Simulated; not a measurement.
**YTl: biaxial against axial strain**

The task, for YTl: map the energy over biaxial and axial strain.

Method: DFT PBE, scalar-relativistic, plane waves, PAW.

## Step 1: The structure to begin with

It takes space group Pm-3m (No. 221, cubic). Conventional cell: a = 3.751 Å, b = 3.751 Å, c = 3.751 Å, α = 90.00°, β = 90.00°, γ = 90.00°. Around Y (site symmetry m-3m) lie 8 Tl at 3.25 Å. Tl (site symmetry m-3m) has 8 Y at 3.25 Å as nearest neighbours.

As a file:

```
CELL_PARAMETERS angstrom
3.75100 0.00000 0.00000
0.00000 3.75100 0.00000
0.00000 0.00000 3.75100
ATOMIC_POSITIONS crystal
Y 0.50000 0.50000 0.50000
Tl 0.00000 0.00000 0.00000
```

The cell is taken as given, not relaxed at this level.

## Step 2: Zero of the scan

Contents of input.yaml:

```yaml
crystal:
  lattice:
    - [3.751, 0.0, 0.0]
    - [0.0, 3.751, 0.0]
    - [0.0, 0.0, 3.751]
  atoms:
    - { symbol: "Y", position: [0.5, 0.5, 0.5] }
    - { symbol: Tl, position: [0.0, 0.0, 0.0] }
basis:
  ecutwfc: 420
kpoints:
  mp_grid: { grid: [12, 12, 12] }
hamiltonian:
  xc: pbe
scf:
  occupations: { method: gaussian, width: 0.15 }
output:
  forces: true
  stress: true
  eigenvalues: true
```

On the command line:

```console
dft run input.yaml --threads 1 --pin off --max-ram 1228MiB --backend cpu --events-out ev --progress --plain --runs-dir out
```

The log of the run (excerpt; [...] marks lines left out):

```text
Warning: RAYON_NUM_THREADS=1 ignored (pool sized by the plan → 1); use --threads N
[...]
Pseudopotentials: kind: paw
Pseudopotential: Y, paw, valence charge 11, recommended cutoff 420 eV (normal), Y.paw
Pseudopotential: Tl, paw, valence charge 13, recommended cutoff 420 eV (normal), Tl.paw
Functional definition: PBE
[...]
Crystal: 2 atoms, lattice volume = 52.777 Å³
Basis set: ecut = 420 eV, 1021 PW (Γ), exchange–correlation on 54×54×54 points (8 copies of the dense FFT grid, shifted against one another)
Bands: 16, of which v1, the nominal top of the filled ones, is band 12 counted from 1 (11 counted from 0)
Symmetry: 48 space group operations
Space group: Pm-3m (ITA 221), of the structure as read, at distance tolerance 3.8e-5 Å
k-points: 84 of 1728
[...]
SCF iter   1: F=—  HF=-15293.574557 eV  |F-HF|=—  |Δ(HF+E_count)|=         —  Δρ=2.60e-3  dr2=8.96e-3  ethr=1.77e-3  ⟨swp⟩=5.1  Hψ=5897  notcnv=0
[...]
SCF iter   6: F=-15293.570955 eV  HF=-15293.570955 eV  |F-HF|=3.33e-9  |Δ(HF+E_count)|=  3.86e-10  Δρ=9.07e-6  dr2=3.32e-8  ethr=4.17e-10  ⟨swp⟩=3.0  Hψ=5023  notcnv=0
[...]
SCF converged after 6 iterations
Free energy (F): -15293.570955 eV
[...]
E sigma→0 (E₀):  -15293.562589 eV
Entropy (-TS):   -0.016731 eV (-8.366 meV/atom)
Fermi energy:    12.118422 eV
[...]
--- Forces (eV/Å), atoms counted from 1 ---
  atom   1  Y      0.00000000     0.00000000     0.00000000
  atom   2  Tl     0.00000000     0.00000000    -0.00000000
[...]
--- Stress (GPa, compression-positive) ---
        2.467022       0.000000       0.000000
       -0.000000       2.467022       0.000000
        0.000000       0.000000       2.467022
  P = ⅓ Tr σ = 2.4670 GPa (24.670 kbar)
--- Band table (eV; the first three rows and the last of 84) ---
  k-point 0: bands = ["-30.9305", "-10.8555", "-10.8555", "-10.8555", "0.3748", "0.3748", "0.6194", "0.6194", "0.6194", "3.1009", "11.9781", "11.9781", "15.2243", "15.2243", "15.2243", "15.6321"]
[...]
```

It took 4 s on 1 thread of an Arm CPU, shared host; peak memory 0.35 GiB.

Reference values: F = -15293.5710 eV; pressure 2.47 GPa; largest force 0.000 eV/Å; gap on the mesh none (metal).

## Step 3: Setting up biaxial against axial strain

The cell is strained by p along both x and y and by q along z, with fractional coordinates fixed.

## Step 4: p = -0.080, q = -0.080

Edit input.yaml of step 2 so:

```diff
@@ -2,5 +2,5 @@
   lattice:
-    - [3.751, 0.0, 0.0]
-    - [0.0, 3.751, 0.0]
-    - [0.0, 0.0, 3.751]
+    - [3.45092, 0.0, 0.0]
+    - [0.0, 3.45092, 0.0]
+    - [0.0, 0.0, 3.45092]
   atoms:
```

On the command line:

```console
dft run input.yaml --threads 1 --pin off --max-ram 1228MiB --backend cpu --events-out ev --progress --plain --runs-dir out
```

The log of the run (excerpt; [...] marks lines left out):

```text
Warning: RAYON_NUM_THREADS=1 ignored (pool sized by the plan → 1); use --threads N
[...]
Pseudopotentials: kind: paw
Pseudopotential: Y, paw, valence charge 11, recommended cutoff 420 eV (normal), Y.paw
Pseudopotential: Tl, paw, valence charge 13, recommended cutoff 420 eV (normal), Tl.paw
Functional definition: PBE
[...]
Crystal: 2 atoms, lattice volume = 41.096 Å³
Basis set: ecut = 420 eV, 799 PW (Γ), exchange–correlation on 48×48×48 points (8 copies of the dense FFT grid, shifted against one another)
Bands: 16, of which v1, the nominal top of the filled ones, is band 12 counted from 1 (11 counted from 0)
Symmetry: 48 space group operations
Space group: Pm-3m (ITA 221), of the structure as read, at distance tolerance 3.5e-5 Å
k-points: 84 of 1728
[...]
SCF iter   1: F=—  HF=-15292.559752 eV  |F-HF|=—  |Δ(HF+E_count)|=         —  Δρ=3.32e-3  dr2=9.97e-3  ethr=1.77e-3  ⟨swp⟩=5.1  Hψ=6170  notcnv=0
[...]
SCF iter   6: F=-15292.555223 eV  HF=-15292.555223 eV  |F-HF|=2.58e-9  |Δ(HF+E_count)|=   7.08e-9  Δρ=6.09e-6  dr2=9.72e-9  ethr=4.17e-10  ⟨swp⟩=4.8  Hψ=4868  notcnv=0
[...]
SCF converged after 6 iterations
Free energy (F): -15292.555223 eV
[...]
E sigma→0 (E₀):  -15292.549677 eV
Entropy (-TS):   -0.011090 eV (-5.545 meV/atom)
Fermi energy:    16.059594 eV
[...]
--- Forces (eV/Å), atoms counted from 1 ---
  atom   1  Y      0.00000000    -0.00000000     0.00000000
  atom   2  Tl    -0.00000000     0.00000000     0.00000000
[...]
--- Stress (GPa, compression-positive) ---
       31.327379      -0.000000       0.000000
       -0.000000      31.327379       0.000000
        0.000000       0.000000      31.327379
  P = ⅓ Tr σ = 31.3274 GPa (313.274 kbar)
--- Band table (eV; the first three rows and the last of 84) ---
  k-point 0: bands = ["-26.1221", "-6.0628", "-6.0628", "-6.0628", "3.6791", "3.6791", "4.2120", "4.2120", "4.2120", "5.8997", "15.9213", "15.9213", "20.2070", "20.2070", "20.2070", "20.7726"]
[...]
```

It took 2.9 s on 1 thread of an Arm CPU, shared host; peak memory 0.33 GiB.

## Step 5: At p = -0.080, q = 0.000

Edit input.yaml of step 4 so:

```diff
@@ -4,3 +4,3 @@
     - [0.0, 3.45092, 0.0]
-    - [0.0, 0.0, 3.45092]
+    - [0.0, 0.0, 3.751]
   atoms:
```

On the command line:

```console
dft run input.yaml --threads 1 --pin off --max-ram 1228MiB --backend cpu --events-out ev --progress --plain --runs-dir out
```

The log of the run (excerpt; [...] marks lines left out):

```text
[...]
SCF converged after 6 iterations
Free energy (F): -15293.095417 eV
[...]
E sigma→0 (E₀):  -15293.088868 eV
Entropy (-TS):   -0.013097 eV (-6.548 meV/atom)
Fermi energy:    14.631660 eV
[...]
--- Forces (eV/Å), atoms counted from 1 ---
  atom   1  Y      0.00000000     0.00000000     0.00000000
  atom   2  Tl    -0.00000000     0.00000000     0.00000000
[...]
--- Stress (GPa, compression-positive) ---
       18.315166       0.000000       0.000000
        0.000000      18.315166       0.000000
        0.000000       0.000000      18.526699
  P = ⅓ Tr σ = 18.3857 GPa (183.857 kbar)
--- Band table (eV; the first three rows and the last of 196) ---
  k-point 0: bands = ["-27.8240", "-7.8605", "-7.7019", "-7.7019", "2.4696", "2.5558", "2.9249", "2.9249", "3.0028", "4.8638", "14.4563", "14.4732", "17.2923", "18.8095", "18.8095", "18.9982"]
[...]
```

It took 7.1 s on 1 thread of an Arm CPU, shared host; peak memory 0.39 GiB.

## Step 6: Point p = -0.080, q = 0.080

Edit input.yaml of step 5 so:

```diff
@@ -4,3 +4,3 @@
     - [0.0, 3.45092, 0.0]
-    - [0.0, 0.0, 3.751]
+    - [0.0, 0.0, 4.05108]
   atoms:
```

On the command line:

```console
dft run input.yaml --threads 1 --pin off --max-ram 1228MiB --backend cpu --events-out ev --progress --plain --runs-dir out
```

The log of the run (excerpt; [...] marks lines left out):

```text
Warning: RAYON_NUM_THREADS=1 ignored (pool sized by the plan → 1); use --threads N
[...]
Pseudopotentials: kind: paw
Pseudopotential: Y, paw, valence charge 11, recommended cutoff 420 eV (normal), Y.paw
Pseudopotential: Tl, paw, valence charge 13, recommended cutoff 420 eV (normal), Tl.paw
Functional definition: PBE
[...]
Crystal: 2 atoms, lattice volume = 48.244 Å³
Basis set: ecut = 420 eV, 945 PW (Γ), exchange–correlation on 48×48×60 points (8 copies of the dense FFT grid, shifted against one another)
Bands: 16, of which v1, the nominal top of the filled ones, is band 12 counted from 1 (11 counted from 0)
Symmetry: 16 space group operations
Space group: P4/mmm (ITA 123), of the structure as read, at distance tolerance 3.6e-5 Å
k-points: 196 of 1728
[...]
SCF iter   1: F=—  HF=-15293.417360 eV  |F-HF|=—  |Δ(HF+E_count)|=         —  Δρ=3.99e-3  dr2=2.20e-2  ethr=1.77e-3  ⟨swp⟩=5.0  Hψ=14214  notcnv=0
[...]
SCF iter   6: F=-15293.409922 eV  HF=-15293.409922 eV  |F-HF|=1.63e-8  |Δ(HF+E_count)|=   2.40e-7  Δρ=8.40e-6  dr2=4.59e-8  ethr=4.17e-10  ⟨swp⟩=3.0  Hψ=12920  notcnv=0
[...]
SCF converged after 6 iterations
Free energy (F): -15293.409922 eV
[...]
E sigma→0 (E₀):  -15293.403341 eV
Entropy (-TS):   -0.013163 eV (-6.581 meV/atom)
Fermi energy:    13.379993 eV
[...]
--- Forces (eV/Å), atoms counted from 1 ---
  atom   1  Y      0.00000000     0.00000000     0.00000000
  atom   2  Tl    -0.00000000     0.00000000     0.00000000
[...]
--- Stress (GPa, compression-positive) ---
        9.214833       0.000000       0.000000
        0.000000       9.214833       0.000000
        0.000000       0.000000       9.774466
  P = ⅓ Tr σ = 9.4014 GPa (94.014 kbar)
--- Band table (eV; the first three rows and the last of 196) ---
  k-point 0: bands = ["-29.3179", "-9.3766", "-9.1501", "-9.1501", "1.4159", "1.5522", "1.8449", "1.8449", "1.9491", "3.9832", "13.0653", "13.2051", "14.9422", "17.1971", "17.1971", "17.9690"]
[...]
```

Run time: 7.3 s. Hardware: 1 thread of an Arm CPU, shared host; peak memory 0.4 GiB.

## Step 7: p = 0.000, q = -0.080

Edit input.yaml of step 6 so:

```diff
@@ -2,5 +2,5 @@
   lattice:
-    - [3.45092, 0.0, 0.0]
-    - [0.0, 3.45092, 0.0]
-    - [0.0, 0.0, 4.05108]
+    - [3.751, 0.0, 0.0]
+    - [0.0, 3.751, 0.0]
+    - [0.0, 0.0, 3.45092]
   atoms:
```

On the command line:

```console
dft run input.yaml --threads 1 --pin off --max-ram 1228MiB --backend cpu --events-out ev --progress --plain --runs-dir out
```

The log of the run (excerpt; [...] marks lines left out):

```text
[...]
SCF converged after 6 iterations
Free energy (F): -15293.407205 eV
[...]
E sigma→0 (E₀):  -15293.400762 eV
Entropy (-TS):   -0.012886 eV (-6.443 meV/atom)
Fermi energy:    13.341355 eV
[...]
--- Forces (eV/Å), atoms counted from 1 ---
  atom   1  Y      0.00000000    -0.00000000    -0.00000000
  atom   2  Tl     0.00000000     0.00000000     0.00000000
[...]
--- Stress (GPa, compression-positive) ---
        8.210432       0.000000       0.000000
        0.000000       8.210432       0.000000
        0.000000       0.000000      10.860406
  P = ⅓ Tr σ = 9.0938 GPa (90.938 kbar)
--- Band table (eV; the first three rows and the last of 196) ---
  k-point 0: bands = ["-29.4152", "-9.3898", "-9.3898", "-9.2451", "1.3487", "1.4503", "1.6871", "1.7677", "1.7677", "3.9310", "13.1182", "13.1954", "16.1836", "16.1836", "16.9281", "17.4274"]
[...]
```

It took 8.1 s on 1 thread of an Arm CPU, shared host; peak memory 0.4 GiB.

## Step 8: At p = 0.000, q = 0.080

Edit input.yaml of step 7 so:

```diff
@@ -4,3 +4,3 @@
     - [0.0, 3.751, 0.0]
-    - [0.0, 0.0, 3.45092]
+    - [0.0, 0.0, 4.05108]
   atoms:
```

On the command line:

```console
dft run input.yaml --threads 1 --pin off --max-ram 1228MiB --backend cpu --events-out ev --progress --plain --runs-dir out
```

The log of the run (excerpt; [...] marks lines left out):

```text
Warning: RAYON_NUM_THREADS=1 ignored (pool sized by the plan → 1); use --threads N
[...]
Pseudopotentials: kind: paw
Pseudopotential: Y, paw, valence charge 11, recommended cutoff 420 eV (normal), Y.paw
Pseudopotential: Tl, paw, valence charge 13, recommended cutoff 420 eV (normal), Tl.paw
Functional definition: PBE
[...]
Crystal: 2 atoms, lattice volume = 56.999 Å³
Basis set: ecut = 420 eV, 1101 PW (Γ), exchange–correlation on 54×54×60 points (8 copies of the dense FFT grid, shifted against one another)
Bands: 16, of which v1, the nominal top of the filled ones, is band 12 counted from 1 (11 counted from 0)
Symmetry: 16 space group operations
Space group: P4/mmm (ITA 123), of the structure as read, at distance tolerance 3.8e-5 Å
k-points: 196 of 1728
[...]
SCF iter   1: F=—  HF=-15293.572570 eV  |F-HF|=—  |Δ(HF+E_count)|=         —  Δρ=2.44e-3  dr2=8.85e-3  ethr=1.77e-3  ⟨swp⟩=5.1  Hψ=13659  notcnv=0
[...]
SCF iter   7: F=-15293.569526 eV  HF=-15293.569526 eV  |F-HF|=1.23e-9  |Δ(HF+E_count)|=   4.65e-8  Δρ=2.10e-6  dr2=3.60e-9  ethr=4.17e-10  ⟨swp⟩=4.0  Hψ=10773  notcnv=0
[...]
SCF converged after 7 iterations
Free energy (F): -15293.569526 eV
[...]
E sigma→0 (E₀):  -15293.560057 eV
Entropy (-TS):   -0.018937 eV (-9.468 meV/atom)
Fermi energy:    11.020446 eV
[...]
--- Forces (eV/Å), atoms counted from 1 ---
  atom   1  Y      0.00000000     0.00000000     0.00000000
  atom   2  Tl     0.00000000    -0.00000000     0.00000000
[...]
--- Stress (GPa, compression-positive) ---
       -1.644771       0.000000       0.000000
        0.000000      -1.644771       0.000000
        0.000000       0.000000      -2.107485
  P = ⅓ Tr σ = -1.7990 GPa (-17.990 kbar)
--- Band table (eV; the first three rows and the last of 196) ---
  k-point 0: bands = ["-32.2553", "-12.2184", "-12.1398", "-12.1398", "-0.5623", "-0.5086", "-0.3465", "-0.3465", "-0.3116", "2.3885", "10.8772", "10.9071", "13.0476", "14.1642", "14.1642", "14.4180"]
[...]
```

Wall time 9.4 s (1 thread of an Arm CPU, shared host); peak memory 0.42 GiB.

## Step 9: At p = 0.080, q = -0.080

Edit input.yaml of step 8 so:

```diff
@@ -2,5 +2,5 @@
   lattice:
-    - [3.751, 0.0, 0.0]
-    - [0.0, 3.751, 0.0]
-    - [0.0, 0.0, 4.05108]
+    - [4.05108, 0.0, 0.0]
+    - [0.0, 4.05108, 0.0]
+    - [0.0, 0.0, 3.45092]
   atoms:
```

On the command line:

```console
dft run input.yaml --threads 1 --pin off --max-ram 1228MiB --backend cpu --events-out ev --progress --plain --runs-dir out
```

The log of the run (excerpt; [...] marks lines left out):

```text
Warning: RAYON_NUM_THREADS=1 ignored (pool sized by the plan → 1); use --threads N
[...]
Pseudopotentials: kind: paw
Pseudopotential: Y, paw, valence charge 11, recommended cutoff 420 eV (normal), Y.paw
Pseudopotential: Tl, paw, valence charge 13, recommended cutoff 420 eV (normal), Tl.paw
Functional definition: PBE
[...]
Crystal: 2 atoms, lattice volume = 56.634 Å³
Basis set: ecut = 420 eV, 1091 PW (Γ), exchange–correlation on 60×60×48 points (8 copies of the dense FFT grid, shifted against one another)
Bands: 16, of which v1, the nominal top of the filled ones, is band 12 counted from 1 (11 counted from 0)
Symmetry: 16 space group operations
Space group: P4/mmm (ITA 123), of the structure as read, at distance tolerance 3.8e-5 Å
k-points: 196 of 1728
[...]
SCF iter   1: F=—  HF=-15293.508106 eV  |F-HF|=—  |Δ(HF+E_count)|=         —  Δρ=2.24e-3  dr2=7.01e-3  ethr=1.77e-3  ⟨swp⟩=5.1  Hψ=13783  notcnv=0
[...]
SCF iter   6: F=-15293.505762 eV  HF=-15293.505762 eV  |F-HF|=2.66e-8  |Δ(HF+E_count)|=   1.62e-7  Δρ=1.02e-5  dr2=9.33e-8  ethr=4.17e-10  ⟨swp⟩=3.0  Hψ=12052  notcnv=0
[...]
SCF converged after 6 iterations
Free energy (F): -15293.505762 eV
[...]
E sigma→0 (E₀):  -15293.493922 eV
Entropy (-TS):   -0.023680 eV (-11.840 meV/atom)
Fermi energy:    11.057458 eV
[...]
--- Forces (eV/Å), atoms counted from 1 ---
  atom   1  Y      0.00000000    -0.00000000     0.00000000
  atom   2  Tl    -0.00000000     0.00000000     0.00000000
[...]
--- Stress (GPa, compression-positive) ---
       -2.729301       0.000000       0.000000
        0.000000      -2.729301       0.000000
        0.000000       0.000000       1.489637
  P = ⅓ Tr σ = -1.3230 GPa (-13.230 kbar)
--- Band table (eV; the first three rows and the last of 196) ---
  k-point 0: bands = ["-32.1234", "-12.0877", "-12.0877", "-11.8838", "-0.6068", "-0.4259", "-0.3328", "-0.2274", "-0.2274", "2.4112", "10.7456", "11.0065", "13.0822", "13.0822", "13.8958", "14.7765"]
[...]
```

Wall time 9.4 s (1 thread of an Arm CPU, shared host); peak memory 0.42 GiB.

## Step 10: p = 0.080, q = 0.000

Edit input.yaml of step 9 so:

```diff
@@ -4,3 +4,3 @@
     - [0.0, 4.05108, 0.0]
-    - [0.0, 0.0, 3.45092]
+    - [0.0, 0.0, 3.751]
   atoms:
```

On the command line:

```console
dft run input.yaml --threads 1 --pin off --max-ram 1228MiB --backend cpu --events-out ev --progress --plain --runs-dir out
```

The log of the run (excerpt; [...] marks lines left out):

```text
[...]
SCF converged after 6 iterations
Free energy (F): -15293.467797 eV
[...]
E sigma→0 (E₀):  -15293.458315 eV
Entropy (-TS):   -0.018964 eV (-9.482 meV/atom)
Fermi energy:    10.016712 eV
[...]
--- Forces (eV/Å), atoms counted from 1 ---
  atom   1  Y      0.00000000     0.00000000     0.00000000
  atom   2  Tl    -0.00000000     0.00000000     0.00000000
[...]
--- Stress (GPa, compression-positive) ---
       -5.197266       0.000000       0.000000
        0.000000      -5.197266       0.000000
        0.000000       0.000000      -3.754566
  P = ⅓ Tr σ = -4.7164 GPa (-47.164 kbar)
--- Band table (eV; the first three rows and the last of 196) ---
  k-point 0: bands = ["-33.5039", "-13.4293", "-13.4293", "-13.3535", "-1.4316", "-1.3739", "-1.2713", "-1.2351", "-1.2351", "1.7376", "9.8701", "9.9580", "12.3059", "12.3059", "12.7507", "13.1025"]
[...]
```

Wall time 11 s (1 thread of an Arm CPU, shared host); peak memory 0.44 GiB.

## Step 11: p = 0.080, q = 0.080

Edit input.yaml of step 10 so:

```diff
@@ -4,3 +4,3 @@
     - [0.0, 4.05108, 0.0]
-    - [0.0, 0.0, 3.751]
+    - [0.0, 0.0, 4.05108]
   atoms:
```

On the command line:

```console
dft run input.yaml --threads 1 --pin off --max-ram 1228MiB --backend cpu --events-out ev --progress --plain --runs-dir out
```

The log of the run (excerpt; [...] marks lines left out):

```text
[...]
SCF converged after 6 iterations
Free energy (F): -15293.300589 eV
[...]
E sigma→0 (E₀):  -15293.290094 eV
Entropy (-TS):   -0.020989 eV (-10.495 meV/atom)
Fermi energy:    9.108320 eV
[...]
--- Forces (eV/Å), atoms counted from 1 ---
  atom   1  Y     -0.00000000    -0.00000000     0.00000000
  atom   2  Tl    -0.00000000    -0.00000000     0.00000000
[...]
--- Stress (GPa, compression-positive) ---
       -6.729167      -0.000000       0.000000
        0.000000      -6.729167      -0.000000
        0.000000       0.000000      -6.729167
  P = ⅓ Tr σ = -6.7292 GPa (-67.292 kbar)
--- Band table (eV; the first three rows and the last of 84) ---
  k-point 0: bands = ["-34.6760", "-14.5690", "-14.5690", "-14.5690", "-2.2227", "-2.2227", "-2.1127", "-2.1127", "-2.1127", "1.1431", "9.0402", "9.0402", "11.6434", "11.6434", "11.6434", "11.7619"]
[...]
```

Run time: 4.9 s. Hardware: 1 thread of an Arm CPU, shared host; peak memory 0.36 GiB.

## Step 12: At p = -0.080, q = -0.040

Edit input.yaml of step 11 so:

```diff
@@ -2,5 +2,5 @@
   lattice:
-    - [4.05108, 0.0, 0.0]
-    - [0.0, 4.05108, 0.0]
-    - [0.0, 0.0, 4.05108]
+    - [3.45092, 0.0, 0.0]
+    - [0.0, 3.45092, 0.0]
+    - [0.0, 0.0, 3.60096]
   atoms:
```

On the command line:

```console
dft run input.yaml --threads 1 --pin off --max-ram 1228MiB --backend cpu --events-out ev --progress --plain --runs-dir out
```

The log of the run (excerpt; [...] marks lines left out):

```text
[...]
SCF converged after 6 iterations
Free energy (F): -15292.861278 eV
[...]
E sigma→0 (E₀):  -15292.855768 eV
Entropy (-TS):   -0.011020 eV (-5.510 meV/atom)
Fermi energy:    15.329671 eV
[...]
--- Forces (eV/Å), atoms counted from 1 ---
  atom   1  Y      0.00000000     0.00000000     0.00000000
  atom   2  Tl    -0.00000000     0.00000000     0.00000000
[...]
--- Stress (GPa, compression-positive) ---
       24.473799       0.000000       0.000000
        0.000000      24.473799       0.000000
        0.000000       0.000000      23.841787
  P = ⅓ Tr σ = 24.2631 GPa (242.631 kbar)
--- Band table (eV; the first three rows and the last of 196) ---
  k-point 0: bands = ["-27.0002", "-7.0020", "-6.9071", "-6.9071", "3.0513", "3.1011", "3.5364", "3.5364", "3.5845", "5.3591", "15.1721", "15.1775", "18.6685", "19.5739", "19.5739", "19.7413"]
[...]
```

Run time: 7 s. Hardware: 1 thread of an Arm CPU, shared host; peak memory 0.39 GiB.

## Step 13: p = -0.080, q = 0.040

Edit input.yaml of step 12 so:

```diff
@@ -4,3 +4,3 @@
     - [0.0, 3.45092, 0.0]
-    - [0.0, 0.0, 3.60096]
+    - [0.0, 0.0, 3.90104]
   atoms:
```

On the command line:

```console
dft run input.yaml --threads 1 --pin off --max-ram 1228MiB --backend cpu --events-out ev --progress --plain --runs-dir out
```

The log of the run (excerpt; [...] marks lines left out):

```text
Warning: RAYON_NUM_THREADS=1 ignored (pool sized by the plan → 1); use --threads N
[...]
Pseudopotentials: kind: paw
Pseudopotential: Y, paw, valence charge 11, recommended cutoff 420 eV (normal), Y.paw
Pseudopotential: Tl, paw, valence charge 13, recommended cutoff 420 eV (normal), Tl.paw
Functional definition: PBE
[...]
Crystal: 2 atoms, lattice volume = 46.457 Å³
Basis set: ecut = 420 eV, 945 PW (Γ), exchange–correlation on 48×48×54 points (8 copies of the dense FFT grid, shifted against one another)
Bands: 16, of which v1, the nominal top of the filled ones, is band 12 counted from 1 (11 counted from 0)
Symmetry: 16 space group operations
Space group: P4/mmm (ITA 123), of the structure as read, at distance tolerance 3.6e-5 Å
k-points: 196 of 1728
[...]
SCF iter   1: F=—  HF=-15293.282624 eV  |F-HF|=—  |Δ(HF+E_count)|=         —  Δρ=3.54e-3  dr2=1.56e-2  ethr=1.77e-3  ⟨swp⟩=5.0  Hψ=14155  notcnv=0
[...]
the search or the solves at the SCF's close seem to have found levels that the self-consistency loop had missed (the run counts 1). By its estimate they hold under 1e-12 electrons; where the run keeps them, the occupations were computed again with them
[...]
SCF converged after 6 iterations
Free energy (F): -15293.277010 eV
[...]
E sigma→0 (E₀):  -15293.270455 eV
Entropy (-TS):   -0.013111 eV (-6.555 meV/atom)
Fermi energy:    13.982584 eV
[...]
--- Forces (eV/Å), atoms counted from 1 ---
  atom   1  Y      0.00000000     0.00000000     0.00000000
  atom   2  Tl    -0.00000000     0.00000000     0.00000000
[...]
--- Stress (GPa, compression-positive) ---
       13.207013       0.000000       0.000000
        0.000000      13.207013       0.000000
        0.000000       0.000000      14.048785
  P = ⅓ Tr σ = 13.4876 GPa (134.876 kbar)
--- Band table (eV; the first three rows and the last of 196) ---
  k-point 0: bands = ["-28.5961", "-8.6493", "-8.4493", "-8.4493", "1.9260", "2.0406", "2.3644", "2.3644", "2.4591", "4.4069", "13.7531", "13.8188", "16.0564", "17.9647", "17.9647", "18.4738"]
[...]
```

Run time: 9.5 s. Hardware: 1 thread of an Arm CPU, shared host; peak memory 0.4 GiB.

(Continued in part 2 of 2.)
